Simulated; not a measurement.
# BGePH (doublet): one geometry, many settings at distance Ge2–H4 = 1.757 Å

What do other methods and options give for BGePH (doublet) at this geometry, and how long do they take?

Method: the settings change from run to run; program: unnamed code, Gaussian basis.

21 further runs of the same task are left out: 2 for a mislabelled method, 13 that didn't finish, 6 set aside as unsound or not needed.

## 1. The geometry

The geometry derives from a PBE0/def2-TZVP stationary point (not a proven minimum). One bond is set to the value named and the two fragments are kept rigid. No spin-orbit coupling is included. The filled d shell of Ge may be among the frozen orbitals whatever the setting's name suggests; the logs give the count.

4 atoms, charge 0, spin multiplicity 2.

Atoms are counted from 1 here; the program's logs count them from 0.

Bond lengths: B1–Ge2 2.043 Å, B1–P3 1.739 Å, Ge2–P3 2.391 Å, Ge2–H4 1.757 Å. Angles: Ge2–B1–P3 78.0°, B1–Ge2–P3 45.3°, B1–Ge2–H4 131.9°, P3–Ge2–H4 86.6°, B1–P3–Ge2 56.7°.

## 2. BCCD(T) on ROHF/cc-pVDZ

in.yaml

```yaml
crystal:
  periodic: [false, false, false]
  atoms:
    - {symbol: B, position_ang: [0.000000, -1.248641, -0.806007]}
    - {symbol: Ge, position_ang: [0.000000, 0.031511, 0.785734]}
    - {symbol: P, position_ang: [0.000000, 0.303808, -1.590074]}
    - {symbol: H, position_ang: [0.000000, 1.785891, 0.881637]}
basis:
  gaussian: {orbitals: cc-pVDZ}
magnetization: {spin_polarized: false, initial_magnetization: 1}
correlation: {method: bccd_t, electrons: outside_noble_gas}
scf: {lower_state_search: off}
```

The run is started by

```
dft run in.yaml --threads 1 --pin off --events-out ev --progress --plain --max-ram 2393MiB
```

Output:

```text
Functional definition: HF
  name "HF"
  cite "Fock, Z. Phys. 61, 126 (1930) doi:10.1007/BF01340294"
  parent pbe
  exchange = exact_x
  correlation = 0
these checks for a lower state are left out or cut short: stability, starts, cluster_reference, orbital_swaps, neighbouring_geometries, increment
697 factors; integrals over basis functions are off by at most 1.2e-3 eV
mean field evaluation 1: about -66427.4004 eV, gradient 1.2e1 eV
mean field evaluation 2: about -66427.4394 eV, gradient 1.2e1 eV
mean field evaluation 4: about -66428.5872 eV, gradient 2.8e0 eV
mean field evaluation 8: about -66428.7919 eV, gradient 4.8e-1 eV
mean field -66428.79775657 eV, -2441.2132904977 hartree, gradient 9.5e-6 eV, S^2 0.750000; 0 other end points of the search recorded, 0 dependent functions left out
20 core orbitals not correlated: weight in the atoms' cores, before any rotation towards them, 1.000 or more for the frozen orbitals, at most 0.000 for the correlated occupied ones
reference -66428.79775657 eV, -2441.2132904977 hartree; 7, 6 occupied and 37, 38 virtual orbitals, 697 factors
second order -7.35000481 eV of doubles, -0.05401822 eV of singles
cycle   1  -7.77940371 eV  change   -3.7e-1 eV  update   1.1e-1
cycle   2  -8.11647799 eV  change   -3.4e-1 eV  update   4.4e-2
cycle   3  -8.20617675 eV  change   -9.0e-2 eV  update   3.0e-2
cycle   4  -8.20525874 eV  change    9.2e-4 eV  update   1.5e-2
cycle   5  -8.19727789 eV  change    8.0e-3 eV  update   1.0e-2
cycle   6  -8.19486584 eV  change    2.4e-3 eV  update   6.2e-3
cycle   7  -8.19370403 eV  change    1.2e-3 eV  update   3.3e-3
cycle   8  -8.19382273 eV  change   -1.2e-4 eV  update   1.7e-3
cycle   9  -8.19467384 eV  change   -8.5e-4 eV  update   7.0e-4
cycle  10  -8.19429358 eV  change    3.8e-4 eV  update   3.5e-4
cycle  11  -8.19445093 eV  change   -1.6e-4 eV  update   1.7e-4
cycle  12  -8.19442840 eV  change    2.3e-5 eV  update   1.0e-4
cycle  13  -8.19445753 eV  change   -2.9e-5 eV  update   5.3e-5
cycle  14  -8.19447542 eV  change   -1.8e-5 eV  update   2.8e-5
cycle  15  -8.19446553 eV  change    9.9e-6 eV  update   1.4e-5
perturbative correction -0.54989406 eV, -0.0202082341 hartree
Total energy: -66437.54211617 eV, -2441.5346397856 hartree
Checks for a lower state left out: stability, starts, cluster_reference, orbital_swaps, neighbouring_geometries, increment
```

Run time: 4 s. Hardware: 1 thread of AMD EPYC 7R43, shared host.

From the report: correlation -8.7444 eV; largest double amplitude 0.08.

## 3. HF/6-31G*

in.yaml: that of step 2 with these lines changed.

```diff
@@ -8,5 +8,5 @@
 basis:
-  gaussian: {orbitals: cc-pVDZ}
+  gaussian: {orbitals: "6-31G*"}
 magnetization: {spin_polarized: false, initial_magnetization: 1}
-correlation: {method: bccd_t, electrons: outside_noble_gas}
-scf: {lower_state_search: off}
+hamiltonian: {xc: hf}
+output: {forces: true, orbitals: {seedname: orbitals}}
```

Same command.

Output:

```text
Functional definition: HF
  name "HF"
  cite "Fock, Z. Phys. 61, 126 (1930) doi:10.1007/BF01340294"
  parent pbe
  exchange = exact_x
  correlation = 0
650 factors; integrals over basis functions are off by at most 6.4e-4 eV
mean field evaluation 1: about -66419.7564 eV, gradient 1.2e1 eV
mean field evaluation 2: about -66419.7855 eV, gradient 1.2e1 eV
mean field evaluation 4: about -66420.9592 eV, gradient 3.1e0 eV
mean field evaluation 8: about -66421.1610 eV, gradient 6.4e-1 eV
mean field evaluation 16: about -66332.2105 eV, gradient 2.7e2 eV
mean field evaluation 32: about -66417.9658 eV, gradient 1.2e1 eV
mean field -66421.17048582 eV, -2440.9329934674 hartree, gradient 2.1e-5 eV, S^2 0.750000; 0 other end points of the search recorded, 0 dependent functions left out
the calculation of the forces begins
reference -66421.17048582 eV, -2440.9329934674 hartree; 27, 26 occupied and 44, 45 virtual orbitals, 650 factors
Total energy: -66421.17048582 eV, -2440.9329934674 hartree
Atom 0 at     0.000000    -1.248641    -0.806007 Å, force    -0.000000    -0.043514    -1.376511 eV/Å
Atom 1 at     0.000000     0.031511     0.785734 Å, force     0.000000     3.057512     1.065575 eV/Å
Atom 2 at     0.000000     0.303808    -1.590074 Å, force     0.000000    -0.777067     0.409388 eV/Å
Atom 3 at     0.000000     1.785891     0.881637 Å, force    -0.000000    -2.236931    -0.098452 eV/Å
Dipole moment:    -0.000000     0.006040     0.166302 e Å
```

It took 3 s on 1 thread of AMD EPYC 7R43, shared host.

## 4. CCSD(T) on ROHF/STO-3G

in.yaml: that of step 3 with these lines changed.

```diff
@@ -8,5 +8,5 @@
 basis:
-  gaussian: {orbitals: "6-31G*"}
+  gaussian: {orbitals: STO-3G}
 magnetization: {spin_polarized: false, initial_magnetization: 1}
-hamiltonian: {xc: hf}
-output: {forces: true, orbitals: {seedname: orbitals}}
+correlation: {method: ccsd_t, electrons: outside_noble_gas}
+output: {forces: true}
```

The command is unchanged.

Output:

```text
Functional definition: HF
  name "HF"
  cite "Fock, Z. Phys. 61, 126 (1930) doi:10.1007/BF01340294"
  parent pbe
  exchange = exact_x
  correlation = 0
349 factors; integrals over basis functions are off by at most 4.2e-5 eV
mean field evaluation 1: about -65670.9522 eV, gradient 1.0e1 eV
mean field evaluation 2: about -65670.9755 eV, gradient 1.0e1 eV
mean field evaluation 4: about -65672.2132 eV, gradient 3.5e0 eV
mean field evaluation 8: about -65672.4581 eV, gradient 8.8e-2 eV
mean field evaluation 16: about -65672.4153 eV, gradient 1.1e0 eV
mean field evaluation 32: about -65671.8941 eV, gradient 6.9e0 eV
mean field evaluation 64: about -65672.4388 eV, gradient 1.1e0 eV
mean field evaluation 96: about -65669.4976 eV, gradient 2.1e-2 eV
mean field evaluation 128: about -65663.9933 eV, gradient 5.0e0 eV
mean field evaluation 160: about -65669.0454 eV, gradient 4.0e0 eV
mean field evaluation 192: about -65668.8757 eV, gradient 5.0e0 eV
mean field evaluation 224: about -65669.4976 eV, gradient 7.2e-3 eV
mean field evaluation 256: about -65667.4595 eV, gradient 2.2e-4 eV
mean field -65672.45754496 eV, -2413.4183003867 hartree, gradient 7.2e-6 eV, S^2 0.750000; 6 other end points of the search recorded, 0 dependent functions left out
mean field evaluation 288: about -65672.8128 eV, gradient 1.7e-1 eV
determinant -65672.45754496 eV, -2413.4183003867 hartree, with singles and doubles -65677.12733469 eV, -2413.5899119939 hartree
determinant -65669.55823817 eV, -2413.3117528275 hartree, with singles and doubles -65675.55787548 eV, -2413.5322354320 hartree
determinant -65669.49757643 eV, -2413.3095235497 hartree, with singles and doubles -65673.52912092 eV, -2413.4576800770 hartree
20 core orbitals not correlated, not the lowest: weight in the atoms' cores, before any rotation towards them, 0.930 or more for the frozen orbitals, at most 0.052 for the correlated occupied ones
reference -65672.45754496 eV, -2413.4183003867 hartree; 7, 6 occupied and 6, 7 virtual orbitals, 349 factors
second order -3.97221426 eV of doubles, -0.03949164 eV of singles
cycle   1  -4.66981707 eV  change   -2.7e-5 eV  update   3.2e-3
cycle   2  -4.67200833 eV  change   -2.2e-3 eV  update   2.5e-3
cycle   3  -4.67197002 eV  change    3.8e-5 eV  update   9.7e-4
cycle   4  -4.67272915 eV  change   -7.6e-4 eV  update   4.5e-4
cycle   5  -4.67350870 eV  change   -7.8e-4 eV  update   1.6e-4
cycle   6  -4.67362111 eV  change   -1.1e-4 eV  update   6.6e-5
cycle   7  -4.67361018 eV  change    1.1e-5 eV  update   3.9e-5
cycle   8  -4.67358085 eV  change    2.9e-5 eV  update   1.6e-5
cycle   9  -4.67356555 eV  change    1.5e-5 eV  update   8.0e-6
cycle  10  -4.67356746 eV  change   -1.9e-6 eV  update   3.2e-6
cycle  11  -4.67357016 eV  change   -2.7e-6 eV  update   1.7e-6
cycle  12  -4.67357081 eV  change   -6.5e-7 eV  update   7.6e-7
perturbative correction -0.22737789 eV, -0.0083559832 hartree
the calculation of the forces begins
Total energy: -65677.35849365 eV, -2413.5984069293 hartree
Atom 0 at     0.000000    -1.248641    -0.806007 Å, force     0.000000     1.078652     0.606961 eV/Å
Atom 1 at     0.000000     0.031511     0.785734 Å, force    -0.000000     2.280646    -1.258311 eV/Å
Atom 2 at     0.000000     0.303808    -1.590074 Å, force     0.000000    -0.488240     0.808378 eV/Å
Atom 3 at     0.000000     1.785891     0.881637 Å, force     0.000000    -2.871057    -0.157028 eV/Å
Dipole moment:     0.000000     0.146441    -0.033907 e Å
```

It took 3.6 s on 1 thread of AMD EPYC 7R43, shared host.

From the report: correlation -4.9009 eV; T1 0.036; largest double amplitude 0.11.

## 5. HF/cc-pVDZ

in.yaml: that of step 4 with these lines changed.

```diff
@@ -8,5 +8,6 @@
 basis:
-  gaussian: {orbitals: STO-3G}
-magnetization: {spin_polarized: false, initial_magnetization: 1}
-correlation: {method: ccsd_t, electrons: outside_noble_gas}
-output: {forces: true}
+  gaussian: {orbitals: cc-pVDZ}
+magnetization: {spin_polarized: true, initial_magnetization: 1}
+hamiltonian: {xc: hf}
+scf: {lower_state_search: off}
+output: {forces: true, orbitals: {seedname: orbitals}}
```

The command is unchanged.

Output:

```text
Functional definition: HF
  name "HF"
  cite "Fock, Z. Phys. 61, 126 (1930) doi:10.1007/BF01340294"
  parent pbe
  exchange = exact_x
  correlation = 0
these checks for a lower state are left out or cut short: stability, starts, cluster_reference, orbital_swaps, neighbouring_geometries, increment
697 factors; integrals over basis functions are off by at most 1.2e-3 eV
mean field evaluation 1: about -66427.3834 eV, gradient 9.4e0 eV
mean field evaluation 2: about -66427.4227 eV, gradient 9.4e0 eV
mean field evaluation 4: about -66428.6894 eV, gradient 2.7e0 eV
mean field evaluation 8: about -66428.9497 eV, gradient 5.9e-1 eV
mean field evaluation 16: about -66429.0067 eV, gradient 2.7e-5 eV
mean field -66429.00667052 eV, -2441.2209679438 hartree, gradient 3.9e-6 eV, S^2 0.969303; 0 other end points of the search recorded, 0 dependent functions left out
the calculation of the forces begins
reference -66429.00667052 eV, -2441.2209679438 hartree; 27, 26 occupied and 37, 38 virtual orbitals, 697 factors
Total energy: -66429.00667052 eV, -2441.2209679438 hartree
Atom 0 at     0.000000    -1.248641    -0.806007 Å, force     0.000000    -0.083489    -0.673153 eV/Å
Atom 1 at     0.000000     0.031511     0.785734 Å, force     0.000000     2.499947     1.180063 eV/Å
Atom 2 at     0.000000     0.303808    -1.590074 Å, force    -0.000000    -0.282327    -0.422752 eV/Å
Atom 3 at     0.000000     1.785891     0.881637 Å, force    -0.000000    -2.134131    -0.084158 eV/Å
Dipole moment:    -0.000000     0.028164     0.190434 e Å
Checks for a lower state left out: stability, starts, cluster_reference, orbital_swaps, neighbouring_geometries, increment
```

Wall time 2.7 s (1 thread of AMD EPYC 7R43, shared host).

From the report: ⟨S²⟩ of the determinant 0.969 (pure doublet: 0.75).

## 6. MP2 on UHF/cc-pVDZ

in.yaml: that of step 5 with these lines changed.

```diff
@@ -10,4 +10,3 @@
 magnetization: {spin_polarized: true, initial_magnetization: 1}
-hamiltonian: {xc: hf}
-scf: {lower_state_search: off}
-output: {forces: true, orbitals: {seedname: orbitals}}
+correlation: {method: mp2, electrons: valence}
+accuracy: high
```

The command is unchanged.

Output:

```text
Functional definition: HF
  name "HF"
  cite "Fock, Z. Phys. 61, 126 (1930) doi:10.1007/BF01340294"
  parent pbe
  exchange = exact_x
  correlation = 0
1393 factors; integrals over basis functions are off by at most 4.4e-9 eV
mean field evaluation 1: about -66427.3742 eV, gradient 9.4e0 eV
mean field evaluation 2: about -66427.4245 eV, gradient 9.4e0 eV
mean field evaluation 4: about -66428.6896 eV, gradient 2.7e0 eV
mean field evaluation 8: about -66428.9497 eV, gradient 5.9e-1 eV
mean field evaluation 16: about -66429.0068 eV, gradient 2.7e-5 eV
mean field evaluation 32: about -66428.9695 eV, gradient 4.8e-1 eV
mean field -66429.00680779 eV, -2441.2209729881 hartree, gradient 1.8e-8 eV, S^2 0.969303; 4 other end points of the search recorded, 0 dependent functions left out
15 core orbitals not correlated: weight in the atoms' cores, before any rotation towards them, 1.000 or more for the frozen orbitals, at most 0.000 for the correlated occupied ones
reference -66429.00680779 eV, -2441.2209729881 hartree; 12, 11 occupied and 37, 38 virtual orbitals, 1393 factors
second order -7.55887118 eV of doubles, -0.00000000 eV of singles
Total energy: -66436.56567897 eV, -2441.4987563805 hartree
```

Run time: 8.5 s. Hardware: 1 thread of AMD EPYC 7R43, shared host.

From the report: ⟨S²⟩ of the determinant 0.969 (pure doublet: 0.75).

## 7. CCSD on ROHF/cc-pVDZ

in.yaml: that of step 6 with these lines changed.

```diff
@@ -9,4 +9,5 @@
   gaussian: {orbitals: cc-pVDZ}
-magnetization: {spin_polarized: true, initial_magnetization: 1}
-correlation: {method: mp2, electrons: valence}
-accuracy: high
+magnetization: {spin_polarized: false, initial_magnetization: 1}
+hamiltonian: {pseudopotentials: {relativity: scalar}}
+correlation: {method: ccsd, electrons: outside_noble_gas}
+output: {forces: true}
```

The command is unchanged.

Output:

```text
Functional definition: HF
  name "HF"
  cite "Fock, Z. Phys. 61, 126 (1930) doi:10.1007/BF01340294"
  parent pbe
  exchange = exact_x
  correlation = 0
698 factors; integrals over basis functions are off by at most 1.2e-3 eV
mean field evaluation 1: about -66913.1879 eV, gradient 1.2e1 eV
mean field evaluation 2: about -66913.2260 eV, gradient 1.2e1 eV
mean field evaluation 4: about -66914.3655 eV, gradient 2.9e0 eV
mean field evaluation 8: about -66914.5688 eV, gradient 4.9e-1 eV
mean field evaluation 16: about -66913.9658 eV, gradient 7.4e0 eV
mean field evaluation 32: about -66911.9072 eV, gradient 6.0e-5 eV
mean field evaluation 64: about -66913.8416 eV, gradient 6.4e0 eV
mean field evaluation 96: about -66908.8447 eV, gradient 2.1e1 eV
mean field evaluation 128: about -66911.5535 eV, gradient 1.2e1 eV
mean field evaluation 160: about -66910.9762 eV, gradient 5.6e0 eV
mean field evaluation 192: about -66908.1883 eV, gradient 4.3e0 eV
mean field evaluation 224: about -66911.7743 eV, gradient 2.2e0 eV
mean field evaluation 256: about -66912.2204 eV, gradient 3.4e-6 eV
mean field evaluation 288: about -66911.9066 eV, gradient 1.5e-1 eV
mean field evaluation 320: about -66910.4752 eV, gradient 6.2e-4 eV
mean field evaluation 352: about -66909.5554 eV, gradient 6.1e0 eV
mean field evaluation 384: about -66913.8273 eV, gradient 9.5e0 eV
mean field evaluation 416: about -66912.2204 eV, gradient 2.0e-3 eV
mean field evaluation 448: about -66910.4759 eV, gradient 2.3e-1 eV
mean field -66914.57456773 eV, -2459.0652590366 hartree, gradient 9.7e-6 eV, S^2 0.750000; 7 other end points of the search recorded, 0 dependent functions left out
mean field evaluation 480: about -66913.1714 eV, gradient 9.3e0 eV
mean field evaluation 512: about -66914.7770 eV, gradient 1.9e-1 eV
determinant -66914.57456773 eV, -2459.0652590366 hartree, with singles and doubles -66922.79692425 eV, -2459.3674250653 hartree
determinant -66912.22042608 eV, -2458.9787459265 hartree, with singles and doubles -66920.25190596 eV, -2459.2738973681 hartree
determinant -66911.90720230 eV, -2458.9672351649 hartree, with singles and doubles -66920.84549897 eV, -2459.2957115087 hartree
20 core orbitals not correlated: weight in the atoms' cores, before any rotation towards them, 1.000 or more for the frozen orbitals, at most 0.000 for the correlated occupied ones
reference -66914.57456773 eV, -2459.0652590366 hartree; 7, 6 occupied and 37, 38 virtual orbitals, 698 factors
second order -7.35831694 eV of doubles, -0.05332305 eV of singles
cycle   1  -8.22239086 eV  change   -3.4e-5 eV  update   4.1e-3
cycle   2  -8.22419609 eV  change   -1.8e-3 eV  update   3.3e-3
cycle   3  -8.22334829 eV  change    8.5e-4 eV  update   1.6e-3
cycle   4  -8.22450778 eV  change   -1.2e-3 eV  update   7.5e-4
cycle   5  -8.22585170 eV  change   -1.3e-3 eV  update   2.0e-4
cycle   6  -8.22602574 eV  change   -1.7e-4 eV  update   1.1e-4
cycle   7  -8.22595041 eV  change    7.5e-5 eV  update   5.3e-5
cycle   8  -8.22593863 eV  change    1.2e-5 eV  update   2.6e-5
cycle   9  -8.22593282 eV  change    5.8e-6 eV  update   1.4e-5
cycle  10  -8.22593679 eV  change   -4.0e-6 eV  update   5.1e-6
cycle  11  -8.22593567 eV  change    1.1e-6 eV  update   2.2e-6
cycle  12  -8.22593407 eV  change    1.6e-6 eV  update   1.1e-6
the calculation of the forces begins
Total energy: -66922.80050180 eV, -2459.3675565378 hartree
Relativity: scalar
Atom 0 at     0.000000    -1.248641    -0.806007 Å, force    -0.000000    -0.842389    -0.075716 eV/Å
Atom 1 at     0.000000     0.031511     0.785734 Å, force     0.000000     1.969532     1.025836 eV/Å
Atom 2 at     0.000000     0.303808    -1.590074 Å, force     0.000000     0.640109    -0.823535 eV/Å
Atom 3 at     0.000000     1.785891     0.881637 Å, force    -0.000000    -1.767252    -0.126584 eV/Å
Dipole moment:    -0.000000     0.103775     0.169498 e Å
```

It took 30 s on 1 thread of AMD EPYC 7R43, shared host.

From the report: correlation -8.2259 eV; T1 0.039; largest double amplitude 0.08.

## 8. CCSD on UHF/cc-pVDZ

in.yaml

```yaml
crystal:
  periodic: [false, false, false]
  atoms:
    - {symbol: B, position_ang: [0.000000, -1.248641, -0.806007]}
    - {symbol: Ge, position_ang: [0.000000, 0.031511, 0.785734]}
    - {symbol: P, position_ang: [0.000000, 0.303808, -1.590074]}
    - {symbol: H, position_ang: [0.000000, 1.785891, 0.881637]}
basis:
  gaussian: {orbitals: cc-pVDZ}
magnetization: {spin_polarized: true, initial_magnetization: 1}
correlation: {method: ccsd, electrons: valence}
scf: {lower_state_search: off}
```

The command is unchanged.

Output:

```text
Functional definition: HF
  name "HF"
  cite "Fock, Z. Phys. 61, 126 (1930) doi:10.1007/BF01340294"
  parent pbe
  exchange = exact_x
  correlation = 0
these checks for a lower state are left out or cut short: stability, starts, cluster_reference, orbital_swaps, neighbouring_geometries, increment
697 factors; integrals over basis functions are off by at most 1.2e-3 eV
mean field evaluation 1: about -66427.3834 eV, gradient 9.4e0 eV
mean field evaluation 2: about -66427.4227 eV, gradient 9.4e0 eV
mean field evaluation 4: about -66428.6894 eV, gradient 2.7e0 eV
mean field evaluation 8: about -66428.9497 eV, gradient 5.9e-1 eV
mean field evaluation 16: about -66429.0067 eV, gradient 2.7e-5 eV
mean field -66429.00667052 eV, -2441.2209679438 hartree, gradient 3.9e-6 eV, S^2 0.969303; 0 other end points of the search recorded, 0 dependent functions left out
15 core orbitals not correlated: weight in the atoms' cores, before any rotation towards them, 1.000 or more for the frozen orbitals, at most 0.000 for the correlated occupied ones
reference -66429.00667052 eV, -2441.2209679438 hartree; 12, 11 occupied and 37, 38 virtual orbitals, 697 factors
second order -7.55884203 eV of doubles, -0.00000000 eV of singles
cycle   1  -7.93433089 eV  change   -3.8e-1 eV  update   1.2e-1
cycle   2  -8.34743294 eV  change   -4.1e-1 eV  update   5.0e-2
cycle   3  -8.48735792 eV  change   -1.4e-1 eV  update   3.4e-2
cycle   4  -8.50527057 eV  change   -1.8e-2 eV  update   1.7e-2
cycle   5  -8.51441779 eV  change   -9.1e-3 eV  update   7.5e-3
cycle   6  -8.51614364 eV  change   -1.7e-3 eV  update   3.1e-3
cycle   7  -8.51697159 eV  change   -8.3e-4 eV  update   1.3e-3
cycle   8  -8.51744662 eV  change   -4.8e-4 eV  update   6.3e-4
cycle   9  -8.51735078 eV  change    9.6e-5 eV  update   3.4e-4
cycle  10  -8.51744730 eV  change   -9.7e-5 eV  update   1.5e-4
cycle  11  -8.51748118 eV  change   -3.4e-5 eV  update   8.5e-5
cycle  12  -8.51746508 eV  change    1.6e-5 eV  update   4.2e-5
cycle  13  -8.51746901 eV  change   -3.9e-6 eV  update   2.2e-5
Total energy: -66437.52413953 eV, -2441.5339791566 hartree
Checks for a lower state left out: stability, starts, cluster_reference, orbital_swaps, neighbouring_geometries, increment
```

It took 5.5 s on 1 thread of AMD EPYC 7R43, shared host.

From the report: ⟨S²⟩ of the determinant 0.969 (pure doublet: 0.75); correlation -8.5175 eV; T1 0.034; largest double amplitude 0.07.

(Continued in part 2 of 2.)
